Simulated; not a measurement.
# NiS: magnetic states, part 2 of 4

The task, for NiS: compare magnetic states; the runs are single point and relaxing cell and atoms.

DFT PBEsol+U, scalar-relativistic, plane waves, PAW. The steps go on from the part before.

## 4. Single point: moments ++

input.yaml reads:

```yaml
crystal:
  lattice:
    - [3.425, 0.0, 0.0]
    - [-1.7125, 2.966137008, 0.0]
    - [0.0, 0.0, 5.34]
  atoms:
    - { symbol: Ni, position: [0.0, 0.0, 0.0], spin: 1.5 }
    - { symbol: Ni, position: [0.0, 0.0, 0.5], spin: 1.5 }
    - { symbol: S, position: [0.3333333333, 0.6666666667, 0.25] }
    - { symbol: S, position: [0.6666666667, 0.3333333333, 0.75] }
magnetization:
  spin_polarized: true
scf:
  occupations: { method: gaussian, width: 0.02 }
output:
  forces: true
  stress: true
  populations: true
hamiltonian:
  hubbard: { sites: [{ species: Ni, l: d, u_eff: 1.0 }] }
  xc: pbesol
kpoints:
  mp_grid: { grid: [16, 16, 10] }
```

On the command line:

```bash
> dft run input.yaml --threads 2 --pin off --max-ram 6144MiB --backend cpu --events-out ev --progress --plain --runs-dir out
```

The program printed, shortened:

```text
Warning: RAYON_NUM_THREADS=2 ignored (pool sized by the plan → 2); use --threads N
Ni: projections on atomic orbitals take those of the free atom [Ne] 3s2 3p6 3d8 4s2, of charge +0.00 (hamiltonian.pseudopotentials.projection_atoms); the dataset's partial waves leave at most 1.6e-6 of an orbital's norm unspanned inside its sphere
S: projections on atomic orbitals take those of the free atom [Ne] 3s2 3p4, of charge +0.00 (hamiltonian.pseudopotentials.projection_atoms); the dataset's partial waves leave at most 1.6e-7 of an orbital's norm unspanned inside its sphere
[...]
Pseudopotentials: kind: paw
[...]
WARN: the starting moments were not kept: 1 of 2 ended reversed and 1 kept their direction, counting a site from 0.1 of the cell's largest site moment. The largest reversed, site 0 (counted from 0, in the order of the report's site_moments_mub), started with +1.5 μB and closes at -6.7e-1 [...]
  atom   3  S      0.00000000     0.00000000     0.00001863
  atom   4  S      0.00000000    -0.00000000    -0.00001863
[...]
--- Stress (GPa, compression-positive) ---
       -4.714657       0.000000      -0.000000
        0.000000      -4.714657      -0.000000
       -0.000000      -0.000000      -8.472921
  P = ⅓ Tr σ = -5.9674 GPa (-59.674 kbar)
--- Band table (eV; the first three rows and the last of 528) ---
[...]
Occupation matrices written to <dir>
--- Löwdin populations: 4 sites ---
  site symbol       q [e]    m [muB]
     0     Ni     17.3729    -0.6403
     1     Ni     17.3729     0.6403
     2      S      6.4148    -0.0000
     3      S      6.4148    -0.0000
  spilling = 0.008846 (of n_electrons = 48.000000)
```

It took 6.3 min on 2 threads of Intel Xeon Platinum 8375C at 2.90GHz (Ice Lake), shared host; peak memory 3.6 GiB.

Site by site:

| atom | moment in the atom's sphere (μB) | Löwdin electrons |
| --- | --- | --- |
| Ni1 | -0.67 | 17.37 |
| Ni2 | 0.67 | 17.37 |
| S3 | 0.00 | 6.41 |
| S4 | 0.00 | 6.41 |

The Löwdin counts miss 0.42 of the 48 electrons, which the atomic orbitals do not span, so they are no charges.

(Part 2 of 4 ends here.)
